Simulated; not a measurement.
# RuCH2+ (quartet): correlated methods under varied settings at a displaced geometry (v2)

What do other methods and options give for RuCH2+ (quartet) at this geometry, and how long do they take?

Program: an electronic-structure code, Gaussian basis. Level of theory: the settings change from run to run. These are calculated values, not measurements.

19 further runs of the same task are left out: 8 that didn't finish, 11 set aside as unsound or not needed.

### Step 1. What is computed

The geometry is a PBE0/def2-TZVP stationary point (not a proven minimum) with its atoms shifted at random (size 0.100 Å). No spin-orbit coupling is included. Elements past krypton take def2 core potentials.

4 atoms, charge 1, spin multiplicity 4.

Atoms are counted from 1 here; the program's logs count them from 0.

Bond lengths: Ru1–C2 1.833 Å, C2–H3 1.130 Å, C2–H4 1.029 Å. Angles: Ru1–C2–H3 120.4°, Ru1–C2–H4 122.7°, H3–C2–H4 113.6°.

### Step 2. BCCD on UHF/def2-SVP

File in.yaml:

```yaml
crystal:
  periodic: [false, false, false]
  atoms:
    - {symbol: Ru, position_ang: [0.018023, 0.000031, 0.232614]}
    - {symbol: C, position_ang: [-0.146851, 0.008405, -1.593198]}
    - {symbol: H, position_ang: [-0.070231, -0.954223, -2.179329]}
    - {symbol: H, position_ang: [0.012878, 0.850916, -2.161115]}
basis:
  gaussian: {orbitals: def2-SVP}
total_charge: 1
magnetization: {spin_polarized: true, initial_magnetization: 3}
hamiltonian: {pseudopotentials: {relativity: scalar}}
correlation: {method: bccd, electrons: outside_noble_gas}
```

On the command line:

```
$ dft run in.yaml --threads 1 --pin off --events-out ev --progress --plain --max-ram 2393MiB
```

Log:

```text
Functional definition: HF
  name "HF"
  cite "Fock, Z. Phys. 61, 126 (1930) doi:10.1007/BF01340294"
  parent pbe
  exchange = exact_x
  correlation = 0
582 factors; integrals over basis functions are off by at most 1.2e-3 eV
mean field evaluation 1: about -3608.9373 eV, gradient 2.7e1 eV
mean field evaluation 2: about -3609.0478 eV, gradient 2.7e1 eV
mean field evaluation 4: about -3612.8421 eV, gradient 5.7e0 eV
mean field evaluation 8: about -3613.4261 eV, gradient 1.2e0 eV
mean field evaluation 16: about -3613.7407 eV, gradient 2.6e-2 eV
mean field evaluation 32: about -3613.7407 eV, gradient 3.6e-3 eV
mean field evaluation 64: about -3550.0343 eV, gradient 9.4e1 eV
mean field evaluation 96: about -3613.7038 eV, gradient 1.7e-1 eV
mean field evaluation 128: about -3613.7432 eV, gradient 5.4e-2 eV
mean field evaluation 160: about -3560.6692 eV, gradient 8.8e1 eV
mean field evaluation 192: about -3613.7469 eV, gradient 1.2e-1 eV
mean field evaluation 224: about -3613.7449 eV, gradient 1.2e-2 eV
mean field evaluation 256: about -3613.7419 eV, gradient 1.6e-2 eV
mean field evaluation 288: about -3613.7427 eV, gradient 1.3e-2 eV
mean field evaluation 320: about -3613.7469 eV, gradient 1.0e-2 eV
mean field evaluation 352: about -3612.4580 eV, gradient 3.4e0 eV
mean field evaluation 384: about -3613.7416 eV, gradient 1.4e0 eV
mean field evaluation 416: about -3613.7173 eV, gradient 1.8e0 eV
mean field evaluation 448: about -3608.1048 eV, gradient 2.7e1 eV
mean field evaluation 480: about -3613.7454 eV, gradient 1.9e-1 eV
mean field evaluation 512: about -3606.3847 eV, gradient 2.1e1 eV
mean field evaluation 544: about -3611.7217 eV, gradient 2.7e-1 eV
mean field evaluation 576: about -3613.7401 eV, gradient 4.0e-2 eV
mean field evaluation 608: about -3613.6449 eV, gradient 1.6e-2 eV
mean field evaluation 640: about -3612.6007 eV, gradient 1.4e-1 eV
mean field evaluation 672: about -3610.9992 eV, gradient 8.3e-1 eV
mean field evaluation 704: about -3611.3462 eV, gradient 1.4e-1 eV
mean field evaluation 736: about -3612.7272 eV, gradient 2.3e0 eV
mean field evaluation 768: about -3611.7505 eV, gradient 2.7e-4 eV
mean field evaluation 800: about -3610.6537 eV, gradient 4.5e-1 eV
mean field evaluation 832: about -3610.7055 eV, gradient 1.7e0 eV
mean field evaluation 864: about -3611.1617 eV, gradient 1.4e0 eV
mean field evaluation 896: about -3611.1587 eV, gradient 2.7e-1 eV
mean field evaluation 928: about -3610.8014 eV, gradient 7.8e0 eV
mean field evaluation 960: about -3613.1458 eV, gradient 3.8e0 eV
mean field evaluation 992: about -3612.4625 eV, gradient 3.0e0 eV
mean field evaluation 1024: about -3611.7897 eV, gradient 3.6e0 eV
mean field evaluation 1056: about -3611.6098 eV, gradient 2.1e-1 eV
mean field evaluation 1088: about -3611.2142 eV, gradient 1.2e0 eV
mean field evaluation 1120: about -3607.9432 eV, gradient 2.3e1 eV
mean field evaluation 1152: about -3607.2588 eV, gradient 1.8e1 eV
mean field -3613.74694017 eV, -132.8027505657 hartree, gradient 4.2e-6 eV, S^2 4.436818; 24 other end points of the search recorded, 0 dependent functions left out
determinant -3613.74694017 eV, -132.8027505657 hartree, with singles and doubles -3621.54730147 eV, -133.0894085562 hartree
determinant -3613.74041294 eV, -132.8025106944 hartree, with singles and doubles -3621.53268202 eV, -133.0888713011 hartree
determinant -3613.64479409 eV, -132.7989967664 hartree, with singles and doubles -3621.49579488 eV, -133.0875157237 hartree
determinant -3612.81227739 eV, -132.7684023421 hartree, with singles and doubles -3620.08168899 eV, -133.0355482909 hartree
determinant -3612.58700447 eV, -132.7601237150 hartree, with singles and doubles -3620.27395219 eV, -133.0426138330 hartree
determinant -3611.75051623 eV, -132.7293833392 hartree, with singles and doubles -3619.41819671 eV, -133.0111653993 hartree
determinant -3613.74694017 eV, -132.8027505657 hartree, with singles and doubles -3621.59693445 eV, -133.0912325344 hartree
determinant -3613.74041294 eV, -132.8025106944 hartree, with singles and doubles -3621.58249557 eV, -133.0907019153 hartree
determinant -3613.64479409 eV, -132.7989967664 hartree, with singles and doubles -3621.53701653 eV, -133.0890305916 hartree
5 core orbitals not correlated: weight in the atoms' cores, before any rotation towards them, 0.998 or more for the frozen orbitals, at most 0.001 for the correlated occupied ones
reference -3613.74694017 eV, -132.8027505657 hartree; 8, 5 occupied and 42, 45 virtual orbitals, 582 factors
second order -6.88006411 eV of doubles, -0.00000000 eV of singles
cycle   1  -7.76129050 eV  change    8.9e-2 eV  update   6.1e-2
cycle   2  -7.82223869 eV  change   -6.1e-2 eV  update   2.0e-2
cycle   3  -7.80481942 eV  change    1.7e-2 eV  update   1.2e-2
cycle   4  -7.78965981 eV  change    1.5e-2 eV  update   8.5e-3
cycle   5  -7.78654582 eV  change    3.1e-3 eV  update   5.7e-3
cycle   6  -7.78439789 eV  change    2.1e-3 eV  update   3.3e-3
cycle   7  -7.78337091 eV  change    1.0e-3 eV  update   1.8e-3
cycle   8  -7.78312209 eV  change    2.5e-4 eV  update   1.1e-3
cycle   9  -7.78319864 eV  change   -7.7e-5 eV  update   8.1e-4
cycle  10  -7.78343131 eV  change   -2.3e-4 eV  update   6.7e-4
cycle  11  -7.78355779 eV  change   -1.3e-4 eV  update   5.9e-4
cycle  12  -7.78350305 eV  change    5.5e-5 eV  update   5.4e-4
cycle  13  -7.78366291 eV  change   -1.6e-4 eV  update   5.0e-4
cycle  14  -7.78369840 eV  change   -3.5e-5 eV  update   4.5e-4
cycle  15  -7.78357634 eV  change    1.2e-4 eV  update   4.0e-4
cycle  16  -7.78359376 eV  change   -1.7e-5 eV  update   3.1e-4
cycle  17  -7.78337719 eV  change    2.2e-4 eV  update   1.7e-4
cycle  18  -7.78331518 eV  change    6.2e-5 eV  update   9.6e-5
cycle  19  -7.78333316 eV  change   -1.8e-5 eV  update   6.5e-5
cycle  20  -7.78332816 eV  change    5.0e-6 eV  update   4.3e-5
cycle  21  -7.78330480 eV  change    2.3e-5 eV  update   2.7e-5
cycle  22  -7.78329007 eV  change    1.5e-5 eV  update   2.0e-5
cycle  23  -7.78329855 eV  change   -8.5e-6 eV  update   1.3e-5
WARN: the results are in doubt because among natural orbitals full CI differs from the method by -0.084 eV
Total energy: -3621.53023872 eV, -133.0887815117 hartree
Relativity: scalar
In doubt: among natural orbitals full CI differs from the method by -0.084 eV
```

It took 2.2 min on 1 thread of AMD EPYC, shared host.

From the report: ⟨S²⟩ of the determinant 4.437 (pure quartet: 3.75); correlation -7.7833 eV; largest double amplitude 0.10. The determinant is far from a pure spin state, so its energy mixes those of several spin states (harmless only where they are near-degenerate, as at dissociation). Mind the lines of doubt at the end of the log.

### Step 3. CCSD on UHF/def2-SVP

in.yaml: that of step 2 with these lines changed.

```diff
@@ -12,2 +12,2 @@
 hamiltonian: {pseudopotentials: {relativity: scalar}}
-correlation: {method: bccd, electrons: outside_noble_gas}
+correlation: {method: ccsd, electrons: outside_noble_gas}
```

Launched as before.

Log:

```text
Functional definition: HF
  name "HF"
  cite "Fock, Z. Phys. 61, 126 (1930) doi:10.1007/BF01340294"
  parent pbe
  exchange = exact_x
  correlation = 0
582 factors; integrals over basis functions are off by at most 1.2e-3 eV
mean field evaluation 1: about -3608.9373 eV, gradient 2.7e1 eV
mean field evaluation 2: about -3609.0478 eV, gradient 2.7e1 eV
mean field evaluation 4: about -3612.8421 eV, gradient 5.7e0 eV
mean field evaluation 8: about -3613.4261 eV, gradient 1.2e0 eV
mean field evaluation 16: about -3613.7407 eV, gradient 2.6e-2 eV
mean field evaluation 32: about -3613.7407 eV, gradient 3.6e-3 eV
mean field evaluation 64: about -3550.0343 eV, gradient 9.4e1 eV
mean field evaluation 96: about -3613.7038 eV, gradient 1.7e-1 eV
mean field evaluation 128: about -3613.7432 eV, gradient 5.4e-2 eV
mean field evaluation 160: about -3560.6692 eV, gradient 8.8e1 eV
mean field evaluation 192: about -3613.7469 eV, gradient 1.2e-1 eV
mean field evaluation 224: about -3613.7449 eV, gradient 1.2e-2 eV
mean field evaluation 256: about -3613.7419 eV, gradient 1.6e-2 eV
mean field evaluation 288: about -3613.7427 eV, gradient 1.3e-2 eV
mean field evaluation 320: about -3613.7469 eV, gradient 1.0e-2 eV
mean field evaluation 352: about -3612.4580 eV, gradient 3.4e0 eV
mean field evaluation 384: about -3613.7416 eV, gradient 1.4e0 eV
mean field evaluation 416: about -3613.7173 eV, gradient 1.8e0 eV
mean field evaluation 448: about -3608.1048 eV, gradient 2.7e1 eV
mean field evaluation 480: about -3613.7454 eV, gradient 1.9e-1 eV
mean field evaluation 512: about -3606.3847 eV, gradient 2.1e1 eV
mean field evaluation 544: about -3611.7217 eV, gradient 2.7e-1 eV
mean field evaluation 576: about -3613.7401 eV, gradient 4.0e-2 eV
mean field evaluation 608: about -3613.6449 eV, gradient 1.6e-2 eV
mean field evaluation 640: about -3612.6007 eV, gradient 1.4e-1 eV
mean field evaluation 672: about -3610.9992 eV, gradient 8.3e-1 eV
mean field evaluation 704: about -3611.3462 eV, gradient 1.4e-1 eV
mean field evaluation 736: about -3612.7272 eV, gradient 2.3e0 eV
mean field evaluation 768: about -3611.7505 eV, gradient 2.7e-4 eV
mean field evaluation 800: about -3610.6537 eV, gradient 4.5e-1 eV
mean field evaluation 832: about -3610.7055 eV, gradient 1.7e0 eV
mean field evaluation 864: about -3611.1617 eV, gradient 1.4e0 eV
mean field evaluation 896: about -3611.1587 eV, gradient 2.7e-1 eV
mean field evaluation 928: about -3610.8014 eV, gradient 7.8e0 eV
mean field evaluation 960: about -3613.1458 eV, gradient 3.8e0 eV
mean field evaluation 992: about -3612.4625 eV, gradient 3.0e0 eV
mean field evaluation 1024: about -3611.7897 eV, gradient 3.6e0 eV
mean field evaluation 1056: about -3611.6098 eV, gradient 2.1e-1 eV
mean field evaluation 1088: about -3611.2142 eV, gradient 1.2e0 eV
mean field evaluation 1120: about -3607.9432 eV, gradient 2.3e1 eV
mean field evaluation 1152: about -3607.2588 eV, gradient 1.8e1 eV
mean field -3613.74694017 eV, -132.8027505657 hartree, gradient 4.2e-6 eV, S^2 4.436818; 24 other end points of the search recorded, 0 dependent functions left out
determinant -3613.74694017 eV, -132.8027505657 hartree, with singles and doubles -3621.54730147 eV, -133.0894085562 hartree
determinant -3613.74041294 eV, -132.8025106944 hartree, with singles and doubles -3621.53268202 eV, -133.0888713011 hartree
determinant -3613.64479409 eV, -132.7989967664 hartree, with singles and doubles -3621.49579488 eV, -133.0875157237 hartree
determinant -3612.81227739 eV, -132.7684023421 hartree, with singles and doubles -3620.08168899 eV, -133.0355482909 hartree
determinant -3612.58700447 eV, -132.7601237150 hartree, with singles and doubles -3620.27395219 eV, -133.0426138330 hartree
determinant -3611.75051623 eV, -132.7293833392 hartree, with singles and doubles -3619.41819671 eV, -133.0111653993 hartree
determinant -3613.74694017 eV, -132.8027505657 hartree, with singles and doubles -3621.59693445 eV, -133.0912325344 hartree
determinant -3613.74041294 eV, -132.8025106944 hartree, with singles and doubles -3621.58249557 eV, -133.0907019153 hartree
determinant -3613.64479409 eV, -132.7989967664 hartree, with singles and doubles -3621.53701653 eV, -133.0890305916 hartree
5 core orbitals not correlated: weight in the atoms' cores, before any rotation towards them, 0.998 or more for the frozen orbitals, at most 0.001 for the correlated occupied ones
reference -3613.74694017 eV, -132.8027505657 hartree; 8, 5 occupied and 42, 45 virtual orbitals, 582 factors
second order -6.88006411 eV of doubles, -0.00000000 eV of singles
cycle   1  -7.84999408 eV  change    2.0e-7 eV  update   6.0e-6
Total energy: -3621.59693425 eV, -133.0912325271 hartree
Relativity: scalar
```

It took 2.2 min on 1 thread of AMD EPYC, shared host.

From the report: ⟨S²⟩ of the determinant 4.437 (pure quartet: 3.75); correlation -7.8500 eV; T1 0.068; largest double amplitude 0.08. The determinant is far from a pure spin state, so its energy mixes those of several spin states (harmless only where they are near-degenerate, as at dissociation).

### Step 4. MP2 on ROHF/def2-SVP

in.yaml: that of step 3 with these lines changed.

```diff
@@ -10,4 +10,5 @@
 total_charge: 1
-magnetization: {spin_polarized: true, initial_magnetization: 3}
+magnetization: {spin_polarized: false, initial_magnetization: 3}
 hamiltonian: {pseudopotentials: {relativity: scalar}}
-correlation: {method: ccsd, electrons: outside_noble_gas}
+correlation: {method: mp2, electrons: outside_noble_gas}
+output: {forces: true}
```

Same command.

Log:

```text
Functional definition: HF
  name "HF"
  cite "Fock, Z. Phys. 61, 126 (1930) doi:10.1007/BF01340294"
  parent pbe
  exchange = exact_x
  correlation = 0
582 factors; integrals over basis functions are off by at most 1.2e-3 eV
mean field evaluation 1: about -3608.9502 eV, gradient 3.3e1 eV
mean field evaluation 2: about -3609.0589 eV, gradient 3.3e1 eV
mean field evaluation 4: about -3612.6227 eV, gradient 8.0e0 eV
mean field evaluation 8: about -3612.8965 eV, gradient 1.4e0 eV
mean field evaluation 16: about -3612.9582 eV, gradient 9.6e-2 eV
mean field evaluation 32: about -3613.0740 eV, gradient 4.7e-1 eV
mean field evaluation 64: about -3613.0721 eV, gradient 6.2e-2 eV
mean field evaluation 96: about -3613.0515 eV, gradient 9.8e-1 eV
mean field evaluation 128: about -3613.0469 eV, gradient 9.4e-2 eV
mean field evaluation 160: about -3609.1738 eV, gradient 2.8e1 eV
mean field evaluation 192: about -3613.0705 eV, gradient 2.1e-1 eV
mean field evaluation 224: about -3612.9566 eV, gradient 2.0e-3 eV
mean field -3613.07650959 eV, -132.7781126962 hartree, gradient 2.3e-6 eV, S^2 3.750000; 15 other end points of the search recorded, 0 dependent functions left out
mean field evaluation 256: about -3613.0840 eV, gradient 2.5e0 eV
mean field evaluation 288: about -3613.7433 eV, gradient 1.1e-2 eV
unrestricted determinant -3613.74694017 eV, -132.8027505657 hartree, S^2 4.4368
5 core orbitals not correlated: weight in the atoms' cores, before any rotation towards them, 0.998 or more for the frozen orbitals, at most 0.001 for the correlated occupied ones
reference -3613.07650959 eV, -132.7781126962 hartree; 8, 5 occupied and 42, 45 virtual orbitals, 582 factors
second order -7.53306520 eV of doubles, -0.04834654 eV of singles
the calculation of the forces begins
Total energy: -3620.65792133 eV, -133.0567244386 hartree
Relativity: scalar
Atom 0 at     0.018023     0.000031     0.232614 Å, force    -0.380329     0.018074    -1.255714 eV/Å
Atom 1 at    -0.146851     0.008405    -1.593198 Å, force     0.778599    -3.413491     2.616637 eV/Å
Atom 2 at    -0.070231    -0.954223    -2.179329 Å, force    -0.455110     0.675626     0.427416 eV/Å
Atom 3 at     0.012878     0.850916    -2.161115 Å, force     0.056841     2.719791    -1.788339 eV/Å
Dipole moment:     0.067478    -0.013052     0.061649 e Å
```

It took 25 s on 1 thread of AMD EPYC, shared host.

### Step 5. CCSD/def2-mTZVP

File in.yaml:

```yaml
crystal:
  periodic: [false, false, false]
  atoms:
    - {symbol: Ru, position_ang: [0.018023, 0.000031, 0.232614]}
    - {symbol: C, position_ang: [-0.146851, 0.008405, -1.593198]}
    - {symbol: H, position_ang: [-0.070231, -0.954223, -2.179329]}
    - {symbol: H, position_ang: [0.012878, 0.850916, -2.161115]}
basis:
  gaussian: {orbitals: def2-mTZVP, fitting: {mean_field: def2-universal-jkfit}}
total_charge: 1
magnetization: {spin_polarized: true, initial_magnetization: 3}
hamiltonian: {xc: {name: B3LYP}}
correlation: {method: ccsd, electrons: outside_noble_gas}
```

Same command.

Log:

```text
Functional definition: B3LYP
  name "B3LYP"
  cite "Stephens, Devlin, Chabalowski & Frisch, J. Phys. Chem. 98, 11623 (1994) doi:10.1021/j100096a001"
  cite "Becke, Phys. Rev. A 38, 3098 (1988) doi:10.1103/PhysRevA.38.3098"
  cite "Lee, Yang & Parr, Phys. Rev. B 37, 785 (1988) doi:10.1103/PhysRevB.37.785"
  cite "Vosko, Wilk & Nusair, Can. J. Phys. 58, 1200 (1980) doi:10.1139/p80-159"
  parameter a0 = 0.2
  parameter ax = 0.72
  parameter ac = 0.81
  exchange = (1 - a0 - ax)*slater_x + ax*b88_x + a0*exact_x
  correlation = (1 - ac)*vwn_rpa_c + ac*lyp_c
366 factors; integrals over basis functions are off by at most 1.1e0 eV
mean field evaluation 1: about -3629.3530 eV, gradient 5.1e1 eV
mean field evaluation 2: about -3629.3538 eV, gradient 5.1e1 eV
mean field evaluation 4: about -3630.5649 eV, gradient 4.8e1 eV
mean field evaluation 8: about -3642.2403 eV, gradient 3.4e-1 eV
mean field evaluation 16: about -3642.3258 eV, gradient 1.0e0 eV
mean field evaluation 32: about -3642.3675 eV, gradient 8.1e-4 eV
mean field evaluation 64: about -3642.3330 eV, gradient 1.1e-1 eV
mean field evaluation 96: about -3614.5713 eV, gradient 6.2e1 eV
mean field evaluation 128: about -3642.3663 eV, gradient 3.5e-2 eV
mean field -3642.36746439 eV, -133.8545354312 hartree, gradient 3.9e-9 eV, S^2 3.844878; 8 other end points of the search recorded, 0 dependent functions left out
5 core orbitals not correlated: weight in the atoms' cores, before any rotation towards them, 0.999 or more for the frozen orbitals, at most 0.001 for the correlated occupied ones
reference -3613.83803913 eV, -132.8060983905 hartree; 8, 5 occupied and 45, 48 virtual orbitals, 366 factors
second order -6.89631670 eV of doubles, -0.39515804 eV of singles
cycle   1  -6.53527629 eV  change    7.6e-1 eV  update   1.4e-1
cycle   2  -6.96780538 eV  change   -4.3e-1 eV  update   5.2e-2
cycle   3  -7.05857559 eV  change   -9.1e-2 eV  update   2.2e-2
cycle   4  -7.06821507 eV  change   -9.6e-3 eV  update   1.1e-2
cycle   5  -7.07475057 eV  change   -6.5e-3 eV  update   7.8e-3
cycle   6  -7.07492232 eV  change   -1.7e-4 eV  update   4.8e-3
cycle   7  -7.07717814 eV  change   -2.3e-3 eV  update   3.4e-3
cycle   8  -7.08008133 eV  change   -2.9e-3 eV  update   2.4e-3
cycle   9  -7.08020490 eV  change   -1.2e-4 eV  update   2.0e-3
cycle  10  -7.08044373 eV  change   -2.4e-4 eV  update   1.9e-3
cycle  11  -7.08084811 eV  change   -4.0e-4 eV  update   1.9e-3
cycle  12  -7.08076138 eV  change    8.7e-5 eV  update   1.8e-3
cycle  13  -7.08221761 eV  change   -1.5e-3 eV  update   1.8e-3
cycle  14  -7.08371827 eV  change   -1.5e-3 eV  update   1.7e-3
cycle  15  -7.08526975 eV  change   -1.6e-3 eV  update   1.2e-3
cycle  16  -7.08609660 eV  change   -8.3e-4 eV  update   9.5e-4
cycle  17  -7.08708047 eV  change   -9.8e-4 eV  update   6.2e-4
cycle  18  -7.08681185 eV  change    2.7e-4 eV  update   4.5e-4
cycle  19  -7.08703158 eV  change   -2.2e-4 eV  update   3.0e-4
cycle  20  -7.08712164 eV  change   -9.0e-5 eV  update   2.1e-4
cycle  21  -7.08731077 eV  change   -1.9e-4 eV  update   1.5e-4
cycle  22  -7.08734435 eV  change   -3.4e-5 eV  update   1.2e-4
cycle  23  -7.08740044 eV  change   -5.6e-5 eV  update   9.8e-5
cycle  24  -7.08727864 eV  change    1.2e-4 eV  update   7.9e-5
cycle  25  -7.08726281 eV  change    1.6e-5 eV  update   6.7e-5
cycle  26  -7.08725617 eV  change    6.6e-6 eV  update   6.2e-5
cycle  27  -7.08725720 eV  change   -1.0e-6 eV  update   5.9e-5
cycle  28  -7.08726268 eV  change   -5.5e-6 eV  update   5.8e-5
cycle  29  -7.08725435 eV  change    8.3e-6 eV  update   5.7e-5
cycle  30  -7.08725638 eV  change   -2.0e-6 eV  update   5.7e-5
cycle  31  -7.08725643 eV  change   -5.6e-8 eV  update   5.6e-5
cycle  32  -7.08726184 eV  change   -5.4e-6 eV  update   5.4e-5
cycle  33  -7.08727511 eV  change   -1.3e-5 eV  update   5.1e-5
cycle  34  -7.08725014 eV  change    2.5e-5 eV  update   4.5e-5
cycle  35  -7.08727528 eV  change   -2.5e-5 eV  update   3.6e-5
cycle  36  -7.08726379 eV  change    1.1e-5 eV  update   2.8e-5
cycle  37  -7.08727151 eV  change   -7.7e-6 eV  update   2.2e-5
cycle  38  -7.08727591 eV  change   -4.4e-6 eV  update   1.7e-5
cycle  39  -7.08726829 eV  change    7.6e-6 eV  update   1.2e-5
cycle  40  -7.08727719 eV  change   -8.9e-6 eV  update   8.6e-6
cycle  41  -7.08727773 eV  change   -5.4e-7 eV  update   5.9e-6
cycle  42  -7.08728129 eV  change   -3.6e-6 eV  update   4.3e-6
cycle  43  -7.08728213 eV  change   -8.5e-7 eV  update   3.4e-6
WARN: the results are in doubt because among natural orbitals full CI differs from the method by -0.102 eV
Total energy: -3620.92532126 eV, -133.0665512049 hartree
In doubt: among natural orbitals full CI differs from the method by -0.102 eV
```

Run time: 52 s. Hardware: 1 thread of AMD EPYC, shared host.

From the report: ⟨S²⟩ of the determinant 3.845 (pure quartet: 3.75); correlation -7.0873 eV; T1 0.075; largest double amplitude 0.09. The orbitals are Kohn-Sham ones, so correlation energy and T1 don't compare with those on Hartree-Fock orbitals. The program marks this result as in doubt; its last lines say why.

### Step 6. The runs in one table

 † marks a result that the program doubts.

```csv
level,correlated,functions,energy (eV),time
BCCD on UHF/def2-SVP (relativity set) †,outside noble gas,55,-3621.5302,2.2 min
CCSD on UHF/def2-SVP (relativity set),outside noble gas,55,-3621.5969,2.2 min
MP2 on ROHF/def2-SVP (relativity set),outside noble gas,55,-3620.6579,25 s
CCSD/def2-mTZVP (on B3LYP orbitals) †,outside noble gas,58,-3620.9253,52 s
```

### Step 7. Summary of results

| quantity | value |
| --- | --- |
| runs | 4 |
| quickest | MP2 on ROHF/def2-SVP (relativity set), 25 s |
| slowest | BCCD on UHF/def2-SVP (relativity set) †, 2.2 min |

Total energies in different bases, with other cores or another treatment of relativity can't be set against each other. BCCD on UHF/def2-SVP (relativity set) † took 5 times as long as MP2 on ROHF/def2-SVP (relativity set); the jobs differ in more than the method.
